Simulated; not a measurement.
# Sc3SiF: a trial structure relaxed, part 4 of 4

The task: take a trial cell of Sc3SiF to zero force and stress, then test the end with a random kick.

DFT PBE, scalar-relativistic, plane waves, PAW. The steps go on from the part before.

## 10. Changed: dispersion d3bjatm

input.yaml

```yaml
crystal:
  lattice:
    - [4.3823207201, 0.0, 0.0]
    - [0.0, 4.3823207201, 0.0]
    - [0.0, 0.0, 4.4336294852]
  atoms:
    - { symbol: Sc, position: [0.0, 0.5, 0.4709359236] }
    - { symbol: Sc, position: [0.5, 0.5, 0.0103082481] }
    - { symbol: Sc, position: [0.5, 0.0, 0.4709359236] }
    - { symbol: Si, position: [0.0, 0.0, 0.0233364077] }
    - { symbol: F, position: [0.5, 0.5, 0.5243817343] }
basis:
  ecutwfc: 420
kpoints:
  mp_grid: { grid: [8, 8, 8] }
hamiltonian:
  xc: pbe
  dispersion: d3bjatm
scf:
  occupations: { method: gaussian, width: 0.1 }
output:
  forces: true
  eigenvalues: true
  stress: true
```

On the command line:

```bash
> dft run input.yaml --threads 1 --pin off --max-ram 2560MiB --backend cpu --events-out ev --progress --plain --runs-dir out
```

The log of the run (excerpt; [...] marks lines left out):

```text
Warning: RAYON_NUM_THREADS=1 ignored (pool sized by the plan → 1); use --threads N
[...]
Pseudopotentials: kind: paw
Pseudopotential: Sc, paw, valence charge 11, recommended cutoff 420 eV (normal), Sc.paw
Pseudopotential: Si, paw, valence charge 4, recommended cutoff 420 eV (normal), Si.paw
Pseudopotential: F, paw, valence charge 7, recommended cutoff 420 eV (normal), F.paw
Functional definition: PBE
[...]
Crystal: 5 atoms, lattice volume = 85.147 Å³
[...]
  atom   2  Sc     0.00000000     0.00000000     0.00619342
  atom   3  Sc     0.00000000     0.00000000    -0.00073723
  atom   4  Si    -0.00000000     0.00000000    -0.00253124
  atom   5  F     -0.00000000     0.00000000    -0.00203263
[...]
--- Stress (GPa, compression-positive) ---
       -3.025640       0.000000       0.000000
        0.000000      -3.025640       0.000000
       -0.000000       0.000000      -3.024294
  P = ⅓ Tr σ = -3.0252 GPa (-30.252 kbar)
--- Band table (eV; the first three rows and the last of 75) ---
[... band rows left out ...]
[...]
```

It took 18 s on 1 thread of Intel Xeon at 2.70GHz, shared host; peak memory 0.43 GiB.

```tsv
run	ending	energy change	pressure (GPa)	gap (eV)	force (eV/Å)	cycles	time
step 9	converged	0	0.0	0.00	0.01	-	85 s
variant	converged	-336.9 meV/atom (offset of the dispersion model)	-3.0	0.00	0.01	7	18 s
```

Changing the dispersion term moves the energy by -336.9 meV/atom, and the pressure goes from 0.0 to -3.0 GPa. The dispersion term adds attraction between atoms and pulls the pressure down.

## 11. Summary of results

This closing draws on all 4 parts. Changes of volume or cell count from the first structure of part 1.

| quantity | value |
| --- | --- |
| symmetry at the first end (tolerance 0.05 Å) | space group Pm-3m (No. 221) |
| conventional cell | a = 4.388 Å, b = 4.388 Å, c = 4.388 Å, α = 90.00°, β = 90.00°, γ = 90.00° |
| volume | 16.90 Å³/atom |
| energy over the elements (uncorrected; H, N, O, F and Cl as molecules) | -1.00 eV/atom |
| gap on the mesh | none (metal) |
| after the kick | space group P4mm (No. 99), 17.03 Å³/atom, gap on the mesh none (metal) |
| energy gained by the kick | 6 meV/atom |

The space group Pm-3m (No. 221) is kept, and the volume per atom shrinks by 2.1 % from the first guess. A negative formation energy is needed for stability but isn't enough; other structures and compounds were not set against it here. The kick led to a structure 6 meV/atom lower, so the first end was a saddle point or a shallow minimum held by symmetry. Other magnetic orders were not searched.
